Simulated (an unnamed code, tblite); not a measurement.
**Cr(NH)2Cl2 (Cl2CrH2N2): spin states and exact exchange**

Aim: set other spin states of Cr(NH)2Cl2 (Cl2CrH2N2) against its singlet, on many levels of theory.

The runs use the unnamed code, Gaussian basis; as each input shows.

The runs, in order: triplet, at the geometry of the singlet (GFN1-xTB, GFN2-xTB, PBE0-D4/def2-TZVP, PBE-D4/def2-TZVP, r2SCAN-D4/def2-TZVP); the singlet's energies come from earlier runs.

## Step 1: The structure

The geometry is that of the singlet, from an earlier relaxation (PBE0-D4/def2-SVP).

7 atoms, charge 0, spin multiplicity 1.

Bond lengths: Cr1–N2 1.573 Å, Cr1–N4 1.573 Å, Cr1–Cl6 2.145 Å, Cr1–Cl7 2.145 Å, N2–H3 1.023 Å, N4–H5 1.023 Å. Angles: N2–Cr1–N4 108.3°, N2–Cr1–Cl6 107.9°, N2–Cr1–Cl7 107.9°, N4–Cr1–Cl6 107.8°, N4–Cr1–Cl7 108.0°, Cl6–Cr1–Cl7 116.8°, Cr1–N2–H3 149.3°, Cr1–N4–H5 149.3°.

Formally the metal is d0. No spin-orbit coupling is included.

## Step 2: Triplet at the fixed geometry, GFN1-xTB

Tight binding, by tblite at 300 K electronic temperature and without a spin-polarisation term:

```python
tblite.interface.Calculator('GFN1-xTB', numbers, positions, charge=0, uhf=2).singlepoint()
```

Energy -483.2927 eV.

## Step 3: Triplet at the fixed geometry, GFN2-xTB

Tight binding, by tblite at 300 K electronic temperature and without a spin-polarisation term:

```python
tblite.interface.Calculator('GFN2-xTB', numbers, positions, charge=0, uhf=2).singlepoint()
```

Energy -487.8596 eV.

## Step 4: Triplet at the fixed geometry, PBE0-D4/def2-TZVP

The input, in.yaml:

```yaml
crystal:
  periodic: [false, false, false]
  atoms:
    - {symbol: Cr, position_ang: [-0.387786, 0.006316, -0.271916]}
    - {symbol: N, position_ang: [-0.365062, -0.003790, 1.300905]}
    - {symbol: H, position_ang: [0.170063, -0.017327, 2.173088]}
    - {symbol: N, position_ang: [1.098707, -0.008326, -0.786172]}
    - {symbol: H, position_ang: [2.101059, -0.023701, -0.580522]}
    - {symbol: Cl, position_ang: [-1.283458, 1.849814, -0.904914]}
    - {symbol: Cl, position_ang: [-1.333522, -1.802997, -0.930479]}
basis:
  gaussian: {orbitals: def2-TZVP}
magnetization: {spin_polarized: true, initial_magnetization: 2}
hamiltonian: {xc: pbe0, dispersion: d4}
scf: {omitted_lower_state_checks: [starts]}
output: {orbitals: {seedname: orbitals}}
```

On the command line:

```
> dft run in.yaml --threads 4 --pin off --events-out ev --progress --plain --max-ram 3916MiB
```

What it wrote:

```text
Functional definition: PBE0
  name "PBE0"
  cite "Adamo & Barone, J. Chem. Phys. 110, 6158 (1999) doi:10.1063/1.478522"
  cite "Perdew, Burke & Ernzerhof, Phys. Rev. Lett. 77, 3865 (1996) doi:10.1103/PhysRevLett.77.3865"
  parent pbe
  parameter a = 0.25
  parameter kappa = 0.804
  parameter beta = 0.06672455060314922
  exchange = (1 - a)*pbe_x(kappa = kappa, mu = beta*pi^2/3) + a*exact_x
  correlation = pbe_c(beta = beta)
these checks for a lower state are left out or cut short: starts
1423 factors; their error is unknown
mean field evaluation 1: about -56444.3611 eV, gradient 6.4e1 eV
mean field evaluation 2: about -56357.6904 eV, gradient 1.5e2 eV
mean field evaluation 4: about -56456.8709 eV, gradient 3.9e1 eV
mean field evaluation 8: about -56462.3903 eV, gradient 1.2e0 eV
mean field evaluation 16: about -56462.6123 eV, gradient 2.6e-2 eV
mean field evaluation 32: about -56462.6123 eV, gradient 1.8e-5 eV
mean field -56462.61232254 eV, -2074.9627311201 hartree, gradient 1.8e-5 eV, S^2 2.026796; 0 other end points of the search recorded, 0 dependent functions left out
reference -56462.61235778 eV, -2074.9627324150 hartree; 38, 36 occupied and 155, 157 virtual orbitals, 1423 factors
Total energy: -56462.83337558 eV, -2074.9708546694 hartree
Checks for a lower state left out: starts
```

Run time: 14 s. Hardware: 4 threads of Arm Neoverse V1, shared host; peak memory 0.87 GiB.

Report: HOMO -6.84 eV, LUMO -6.09 eV (over both spins); ⟨S²⟩ 2.027 (pure: 2.00).

## Step 5: Triplet at the fixed geometry, PBE-D4/def2-TZVP

start.molden holds the orbitals of an earlier run on this state, given as this run's starting guess.

in.yaml: that of step 4 with these lines changed.

```diff
@@ -11,5 +11,5 @@
 basis:
-  gaussian: {orbitals: def2-TZVP}
+  gaussian: {orbitals: def2-TZVP, initial_orbitals: start.molden}
 magnetization: {spin_polarized: true, initial_magnetization: 2}
-hamiltonian: {xc: pbe0, dispersion: d4}
+hamiltonian: {xc: pbe, dispersion: d4}
 scf: {omitted_lower_state_checks: [starts]}
```

The command is unchanged.

What it wrote:

```text
Functional definition: PBE
  name "PBE"
  cite "Perdew, Burke & Ernzerhof, Phys. Rev. Lett. 77, 3865 (1996) doi:10.1103/PhysRevLett.77.3865"
  parent pbe
  parameter kappa = 0.804
  parameter beta = 0.06672455060314922
  exchange = pbe_x(kappa = kappa, mu = beta*pi^2/3)
  correlation = pbe_c(beta = beta)
these checks for a lower state are left out or cut short: starts
1339 factors; their error is unknown
mean field evaluation 1: about -56461.9364 eV, gradient 1.1e1 eV
mean field evaluation 2: about -56462.1895 eV, gradient 4.4e-1 eV
mean field evaluation 4: about -56462.1807 eV, gradient 1.9e-1 eV
mean field evaluation 8: about -56462.1809 eV, gradient 4.3e-5 eV
mean field -56462.18089546 eV, -2074.9468764672 hartree, gradient 6.3e-6 eV, S^2 2.007234; 0 other end points of the search recorded, 0 dependent functions left out
reference -56462.18094490 eV, -2074.9468782843 hartree; 38, 36 occupied and 155, 157 virtual orbitals, 1339 factors
Total energy: -56462.44100355 eV, -2074.9564352634 hartree
Checks for a lower state left out: starts
```

Wall time 5.5 s (4 threads of Arm Neoverse V1, shared host).

HOMO -4.48 eV, LUMO -6.75 eV (over both spins; with the spin held, an empty level of the minority spin lies below the top filled one); ⟨S²⟩ 2.007 (pure: 2.00).

## Step 6: Triplet at the fixed geometry, r2SCAN-D4/def2-TZVP

in.yaml: that of step 5 with these lines changed.

```diff
@@ -13,3 +13,3 @@
 magnetization: {spin_polarized: true, initial_magnetization: 2}
-hamiltonian: {xc: pbe, dispersion: d4}
+hamiltonian: {xc: r2scan, dispersion: d4}
 scf: {omitted_lower_state_checks: [starts]}
```

Launched as before.

What it wrote:

```text
Functional definition: r2SCAN
  name "r2SCAN"
  cite "Furness, Kaplan, Ning, Perdew & Sun, J. Phys. Chem. Lett. 11, 8208 (2020) doi:10.1021/acs.jpclett.0c02405"
  cite "Furness, Kaplan, Ning, Perdew & Sun, J. Phys. Chem. Lett. 11, 9248 (2020) doi:10.1021/acs.jpclett.0c03077"
  parent r2scan
  parameter k0 = 0.174
  parameter k1 = 0.065
  parameter a1 = 4.9479
  exchange = r2scan_x(k0 = k0, k1 = k1, a1 = a1)
  correlation = r2scan_c
these checks for a lower state are left out or cut short: starts
1339 factors; their error is unknown
mean field evaluation 1: about -56477.5103 eV, gradient 7.4e0 eV
mean field evaluation 2: about -56477.6040 eV, gradient 1.7e-1 eV
mean field evaluation 4: about -56477.5891 eV, gradient 1.7e-2 eV
mean field evaluation 8: about -56477.5891 eV, gradient 2.3e-5 eV
mean field -56477.58905197 eV, -2075.5131157750 hartree, gradient 2.3e-5 eV, S^2 2.019318; 0 other end points of the search recorded, 0 dependent functions left out
reference -56477.58906816 eV, -2075.5131163701 hartree; 38, 36 occupied and 155, 157 virtual orbitals, 1339 factors
Total energy: -56477.64816559 eV, -2075.5152881607 hartree
Checks for a lower state left out: starts
```

It took 14 s on 4 threads of Arm Neoverse V1, shared host.

HOMO -5.07 eV, LUMO -6.75 eV (over both spins; with the spin held, an empty level of the minority spin lies below the top filled one); ⟨S²⟩ 2.019 (pure: 2.00).

## Step 7: Triplet less singlet, vertical

The singlet's energies are those of its earlier runs, whose logs aren't repeated here.

```
              level  triplet less singlet, vertical (kJ/mol)     time
           GFN1-xTB                                   +223.2        -
           GFN2-xTB                                   +234.2        -
   PBE-D4/def2-TZVP                                   +236.1    8.6 s
r2SCAN-D4/def2-TZVP                                   +222.2     19 s
  PBE0-D4/def2-TZVP                                   +197.3     19 s
```

Times add the two runs. Tight binding without a spin term can't rank spin states.

## Step 8: What came out

| quantity | value |
| --- | --- |
| triplet less singlet, vertical, functionals in def2-TZVP | +197.3 (PBE0-D4) to +236.1 kJ/mol (PBE-D4) |

What this shows: All functionals put the triplet above the singlet, over a spread of 38.8 kJ/mol. The checks for a lower triplet were left out, so another state of that spin may lie lower. The singlet here is a closed shell; an open-shell singlet can lie lower. These are electronic energies, without zero-point motion, entropy or surroundings.
